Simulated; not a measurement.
# C2H6Cl2InN: a spread of methods and bases

How do the results and run time of C2H6Cl2InN respond when the settings are drawn wide?

Program: an electronic-structure code, Gaussian basis. Level of theory: the settings change from run to run. These are calculated values, not measurements.

## 1. The relaxed structure

The geometry comes from an earlier relaxation with PBE0-D4 in a triple-zeta def2 set; it is a stationary point, not always the lowest conformer. In takes a core potential in def2 sets; no spin-orbit term is included.

12 atoms, charge 0, spin multiplicity 1.

Atoms are counted from 1 here; the program's logs count them from 0.

Bond lengths: C1–N2 1.441 Å, C1–H7 1.100 Å, C1–H8 1.100 Å, C1–H9 1.092 Å, N2–C3 1.441 Å, N2–In4 1.984 Å, C3–H10 1.100 Å, C3–H11 1.100 Å, C3–H12 1.092 Å, In4–Cl5 2.308 Å, In4–Cl6 2.308 Å. Angles: N2–C1–H7 111.3°, N2–C1–H8 111.4°, N2–C1–H9 111.2°, H7–C1–H8 107.4°, H7–C1–H9 107.7°, H8–C1–H9 107.7°, C1–N2–C3 114.2°, C1–N2–In4 122.9°, C3–N2–In4 122.9°, N2–C3–H10 111.4°, N2–C3–H11 111.3°, N2–C3–H12 111.2°, H10–C3–H11 107.4°, H10–C3–H12 107.7°, H11–C3–H12 107.7°, N2–In4–Cl5 120.4°, N2–In4–Cl6 120.4°, Cl5–In4–Cl6 119.3°.

## 2. rPW86-PBE/def2-TZVP

Options: a grid of angular degree 47, D3(BJ) dispersion.

Contents of in.yaml:

```yaml
crystal:
  periodic: [false, false, false]
  atoms:
    - {symbol: C, position_ang: [0.600572, -0.420664, -1.278369]}
    - {symbol: N, position_ang: [0.042803, -0.040855, -0.005437]}
    - {symbol: C, position_ang: [0.679880, -0.661958, 1.127731]}
    - {symbol: In, position_ang: [-1.463967, 1.237746, 0.172312]}
    - {symbol: Cl, position_ang: [-2.416242, 2.187196, -1.703851]}
    - {symbol: Cl, position_ang: [-2.287673, 1.788633, 2.257077]}
    - {symbol: H, position_ang: [0.522283, -1.505319, -1.441376]}
    - {symbol: H, position_ang: [1.665624, -0.155024, -1.344380]}
    - {symbol: H, position_ang: [0.082668, 0.076800, -2.101098]}
    - {symbol: H, position_ang: [1.748558, -0.407247, 1.175837]}
    - {symbol: H, position_ang: [0.605834, -1.757908, 1.076814]}
    - {symbol: H, position_ang: [0.219660, -0.341400, 2.064750]}
basis:
  gaussian: {orbitals: def2-TZVP, final_grid: {core_spheres: 20, valence_spheres: 16, degree: 47}}
hamiltonian: {xc: {name: rPW86-PBE}, dispersion: d3bj}
output: {forces: true}
```

Run with:

```
$ dft run in.yaml --threads 2 --pin off --events-out ev --progress --plain --max-ram 22528MiB --backend cpu
```

The program printed:

```text
Functional definition: rPW86-PBE
  name "rPW86-PBE"
  cite "Murray, Lee & Langreth, J. Chem. Theory Comput. 5, 2754 (2009) doi:10.1021/ct900365q"
  cite "Perdew, Burke & Ernzerhof, Phys. Rev. Lett. 77, 3865 (1996) doi:10.1103/PhysRevLett.77.3865"
  parent pbe
  exchange = rpw86_x
  correlation = pbe_c
1679 factors; their error is unknown
mean field evaluation 1: about -33901.2652 eV, gradient 9.0e1 eV
mean field evaluation 2: about -33777.0738 eV, gradient 2.1e2 eV
mean field evaluation 4: about -33918.8015 eV, gradient 2.6e1 eV
mean field evaluation 8: about -33920.1414 eV, gradient 2.9e-1 eV
mean field evaluation 16: about -33920.1098 eV, gradient 6.0e-3 eV
mean field -33920.10984900 eV, -1246.5410450747 hartree, gradient 2.9e-5 eV, S^2 0.000000; 0 other end points of the search recorded, 0 dependent functions left out
the calculation of the forces begins
reference -33920.10999547 eV, -1246.5410504573 hartree; 40, 40 occupied and 213, 213 virtual orbitals, 1679 factors
Total energy: -33920.42691865 eV, -1246.5526971693 hartree
Atom 0 at     0.600572    -0.420664    -1.278369 Å, force     0.099067    -0.057421    -0.362336 eV/Å
Atom 1 at     0.042803    -0.040855    -0.005437 Å, force     0.180975    -0.158522    -0.021854 eV/Å
Atom 2 at     0.679880    -0.661958     1.127731 Å, force     0.122373    -0.127506     0.336377 eV/Å
Atom 3 at    -1.463967     1.237746     0.172312 Å, force    -0.147883     0.128511     0.017840 eV/Å
Atom 4 at    -2.416242     2.187196    -1.703851 Å, force    -0.240158     0.240089    -0.491784 eV/Å
Atom 5 at    -2.287673     1.788633     2.257077 Å, force    -0.206368     0.135970     0.544169 eV/Å
Atom 6 at     0.522283    -1.505319    -1.441376 Å, force    -0.001762    -0.150528    -0.027120 eV/Å
Atom 7 at     1.665624    -0.155024    -1.344380 Å, force     0.149543     0.028224    -0.014418 eV/Å
Atom 8 at     0.082668     0.076800    -2.101098 Å, force    -0.055797     0.054718    -0.098962 eV/Å
Atom 9 at     1.748558    -0.407247     1.175837 Å, force     0.150384     0.025645     0.009991 eV/Å
Atom 10 at     0.605834    -1.757908     1.076814 Å, force    -0.001188    -0.152781    -0.003251 eV/Å
Atom 11 at     0.219660    -0.341400     2.064750 Å, force    -0.049187     0.033601     0.111347 eV/Å
Dipole moment:     0.464982    -0.391602    -0.054471 e Å
```

It took 9.5 s on 2 threads of AMD EPYC 7R13, shared host.

Largest force 0.598 eV/Å, dipole 2.93 D.

## 3. RPA/def2-SVPD

This run has a point charge of 2.00 e beside it.

Edit in.yaml of step 2 so:

```diff
@@ -16,4 +16,4 @@
 basis:
-  gaussian: {orbitals: def2-TZVP, final_grid: {core_spheres: 20, valence_spheres: 16, degree: 47}}
-hamiltonian: {xc: {name: rPW86-PBE}, dispersion: d3bj}
-output: {forces: true}
+  gaussian: {orbitals: def2-SVPD, point_charges: [{charge: 2.00, position_ang: [4.579, -0.064, 0.448]}]}
+hamiltonian: {xc: {name: HSE06}}
+correlation: {method: rpa}
```

Launched as before.

The program printed:

```text
Functional definition: HSE06
  name "HSE06"
  cite "Heyd, Scuseria & Ernzerhof, J. Chem. Phys. 118, 8207 (2003) doi:10.1063/1.1564060"
  cite "Krukau, Vydrov, Izmaylov & Scuseria, J. Chem. Phys. 125, 224106 (2006) doi:10.1063/1.2404663"
  cite "Heyd & Scuseria, J. Chem. Phys. 120, 7274 (2004) doi:10.1063/1.1668634"
  cite "Ernzerhof & Perdew, J. Chem. Phys. 109, 3313 (1998) doi:10.1063/1.476928"
  cite "Perdew, Burke & Ernzerhof, Phys. Rev. Lett. 77, 3865 (1996) doi:10.1103/PhysRevLett.77.3865"
  parent pbe
  parameter a = 0.25
  parameter omega = 0.11/bohr
  # The whole range is PBE's own exchange, as in plane waves. The composition of these papers is wPBEh.
  exchange = pbe_x - a*pbe_x_sr(omega) + a*exact_x_sr(omega)
  correlation = pbe_c
1990 factors; integrals over basis functions are off by at most 1.1e-3 eV
200 factors; integrals over basis functions are off by at most 5.1e-7 eV
mean field evaluation 1: about -33852.7543 eV, gradient 5.8e1 eV
mean field evaluation 2: about -33852.8413 eV, gradient 5.8e1 eV
mean field evaluation 4: about -33857.2167 eV, gradient 4.1e1 eV
mean field evaluation 8: about -33861.7113 eV, gradient 2.4e0 eV
mean field evaluation 16: about -33861.7373 eV, gradient 6.6e-3 eV
mean field -33861.73734220 eV, -1244.3958950159 hartree, gradient 2.0e-6 eV, S^2 0.000000; 1 other end points of the search recorded, 0 dependent functions left out; unrestricted orbitals would lower it
mean field evaluation 32: about -33785.9909 eV, gradient 1.6e1 eV
unrestricted determinant -33787.92557386 eV, -1241.6833625608 hartree, S^2 0.9861
17 core orbitals not correlated: weight in the atoms' cores, before any rotation towards them, 1.000 or more for the frozen orbitals, at most 0.000 for the correlated occupied ones
reference -33785.66425152 eV, -1241.6002604976 hartree; 23, 23 occupied and 154, 154 virtual orbitals, 1990 factors
Total energy: -33821.82192146 eV, -1242.9290303593 hartree
```

Wall time 22 s (2 threads of AMD EPYC 7R13, shared host); peak memory 0.85 GiB.

## 4. BHLYP/def2-SVP

Set apart from the defaults: atoms shaken by 0.15 Å.

Contents of in.yaml:

```yaml
crystal:
  periodic: [false, false, false]
  atoms:
    - {symbol: C, position_ang: [0.846616, -0.320663, -1.437164]}
    - {symbol: N, position_ang: [0.298550, -0.107716, 0.039587]}
    - {symbol: C, position_ang: [1.067044, -0.549383, 1.062472]}
    - {symbol: In, position_ang: [-1.446274, 1.186572, 0.216341]}
    - {symbol: Cl, position_ang: [-2.340285, 2.195209, -1.541650]}
    - {symbol: Cl, position_ang: [-2.369247, 1.863238, 2.536638]}
    - {symbol: H, position_ang: [0.370087, -1.796844, -1.287745]}
    - {symbol: H, position_ang: [1.933030, -0.165236, -1.145202]}
    - {symbol: H, position_ang: [0.453942, 0.004573, -2.065846]}
    - {symbol: H, position_ang: [1.951525, -0.237722, 1.108458]}
    - {symbol: H, position_ang: [0.395019, -1.809681, 1.061723]}
    - {symbol: H, position_ang: [0.209806, -0.244528, 2.121037]}
basis:
  gaussian: {orbitals: def2-SVP}
hamiltonian: {xc: {name: BHLYP}}
output: {forces: true}
```

The command is unchanged.

The program printed:

```text
Functional definition: BHLYP
  name "BHLYP"
  cite "Becke, J. Chem. Phys. 98, 1372 (1993) doi:10.1063/1.464304"
  cite "Becke, Phys. Rev. A 38, 3098 (1988) doi:10.1103/PhysRevA.38.3098"
  cite "Lee, Yang & Parr, Phys. Rev. B 37, 785 (1988) doi:10.1103/PhysRevB.37.785"
  parameter a = 0.5
  exchange = (1 - a)*b88_x + a*exact_x
  correlation = lyp_c
1405 factors; integrals over basis functions are off by at most 1.2e-3 eV
mean field evaluation 1: about -33851.0863 eV, gradient 5.1e1 eV
mean field evaluation 2: about -33835.2451 eV, gradient 9.2e1 eV
mean field evaluation 4: about -33858.1034 eV, gradient 4.9e0 eV
mean field evaluation 8: about -33858.6565 eV, gradient 5.6e-1 eV
mean field evaluation 16: about -33858.6577 eV, gradient 1.5e-3 eV
mean field -33858.65769490 eV, -1244.2827200651 hartree, gradient 5.7e-5 eV, S^2 0.000000; 0 other end points of the search recorded, 0 dependent functions left out
the calculation of the forces begins
reference -33858.65789819 eV, -1244.2827275360 hartree; 40, 40 occupied and 94, 94 virtual orbitals, 1405 factors
Total energy: -33858.65789819 eV, -1244.2827275360 hartree
Atom 0 at     0.846616    -0.320663    -1.437164 Å, force    10.510778   -14.592360    25.369160 eV/Å
Atom 1 at     0.298550    -0.107716     0.039587 Å, force    -2.947990     5.182908    -5.974354 eV/Å
Atom 2 at     1.067044    -0.549383     1.062472 Å, force   -15.537106    -5.836774     4.115573 eV/Å
Atom 3 at    -1.446274     1.186572     0.216341 Å, force     2.200892    -1.309001     3.352713 eV/Å
Atom 4 at    -2.340285     2.195209    -1.541650 Å, force    -0.961528     0.858860    -1.725446 eV/Å
Atom 5 at    -2.369247     1.863238     2.536638 Å, force     0.807858    -0.724846    -1.960307 eV/Å
Atom 6 at     0.370087    -1.796844    -1.287745 Å, force     2.203506     3.688385    -1.573157 eV/Å
Atom 7 at     1.933030    -0.165236    -1.145202 Å, force    -1.146409    -0.606360    -2.084194 eV/Å
Atom 8 at     0.453942     0.004573    -2.065846 Å, force   -11.546468    10.198447   -18.471588 eV/Å
Atom 9 at     1.951525    -0.237722     1.108458 Å, force     8.477399     1.678502     0.989491 eV/Å
Atom 10 at     0.395019    -1.809681     1.061723 Å, force     4.060375     2.073302     0.615785 eV/Å
Atom 11 at     0.209806    -0.244528     2.121037 Å, force     3.878693    -0.611062    -2.653676 eV/Å
Dipole moment:     0.407600    -0.161787    -0.408616 e Å
```

Run time: 4.4 s. Hardware: 2 threads of AMD EPYC 7R13, shared host.

Largest force 31.097 eV/Å, dipole 2.88 D.

## 5. RPBE/x2c-TZVPPall

Options: charge +1, multiplicity 2, restricted open-shell orbitals, a grid of angular degree 11, D4 dispersion.

Contents of in.yaml:

```yaml
crystal:
  periodic: [false, false, false]
  atoms:
    - {symbol: C, position_ang: [0.600572, -0.420664, -1.278369]}
    - {symbol: N, position_ang: [0.042803, -0.040855, -0.005437]}
    - {symbol: C, position_ang: [0.679880, -0.661958, 1.127731]}
    - {symbol: In, position_ang: [-1.463967, 1.237746, 0.172312]}
    - {symbol: Cl, position_ang: [-2.416242, 2.187196, -1.703851]}
    - {symbol: Cl, position_ang: [-2.287673, 1.788633, 2.257077]}
    - {symbol: H, position_ang: [0.522283, -1.505319, -1.441376]}
    - {symbol: H, position_ang: [1.665624, -0.155024, -1.344380]}
    - {symbol: H, position_ang: [0.082668, 0.076800, -2.101098]}
    - {symbol: H, position_ang: [1.748558, -0.407247, 1.175837]}
    - {symbol: H, position_ang: [0.605834, -1.757908, 1.076814]}
    - {symbol: H, position_ang: [0.219660, -0.341400, 2.064750]}
basis:
  gaussian: {orbitals: x2c-TZVPPall, final_grid: {core_spheres: 5, valence_spheres: 4, degree: 11}}
total_charge: 1
magnetization: {spin_polarized: false, initial_magnetization: 1}
hamiltonian: {xc: {name: RPBE}, dispersion: d4}
```

Run with:

```
$ dft run in.yaml --threads 2 --pin off --events-out ev --progress --plain --max-ram 22528MiB --backend cuda --devices 0, --max-vram 18GiB
```

The program printed:

```text
Functional definition: RPBE
  name "RPBE"
  cite "Hammer, Hansen & Nørskov, Phys. Rev. B 59, 7413 (1999) doi:10.1103/PhysRevB.59.7413"
  cite "Perdew, Burke & Ernzerhof, Phys. Rev. Lett. 77, 3865 (1996) doi:10.1103/PhysRevLett.77.3865"
  parameter kappa = 0.804
  parameter beta = 0.06672455060314922
  exchange = rpbe_x(kappa = kappa, mu = beta*pi^2/3)
  correlation = pbe_c(beta = beta)
2016 factors; their error is unknown
mean field evaluation 1: about -188782.6451 eV, gradient 1.0e2 eV
mean field evaluation 2: about -188530.1239 eV, gradient 2.5e2 eV
mean field evaluation 4: about -188805.1077 eV, gradient 4.5e1 eV
mean field evaluation 8: about -188804.4624 eV, gradient 3.5e1 eV
mean field evaluation 16: about -188782.5856 eV, gradient 1.0e2 eV
mean field evaluation 32: about -188808.7580 eV, gradient 1.7e1 eV
mean field evaluation 64: about -188787.6755 eV, gradient 7.3e1 eV
mean field evaluation 96: about -188801.3422 eV, gradient 8.5e0 eV
mean field -188810.24032178 eV, -6938.6483516480 hartree, gradient 3.1e-5 eV, S^2 0.750000; 9 other end points of the search recorded, 0 dependent functions left out
reference -188810.24036327 eV, -6938.6483531726 hartree; 54, 53 occupied and 267, 268 virtual orbitals, 2016 factors
Total energy: -188811.14812889 eV, -6938.6817129441 hartree
Relativity: scalar
```

Run time: 20 s. Hardware: 1 × H100 (card shared with other runs) with 2 threads of AMD EPYC 7R13, shared host; peak host memory 1.1 GiB.

[end of part 1 of 2]
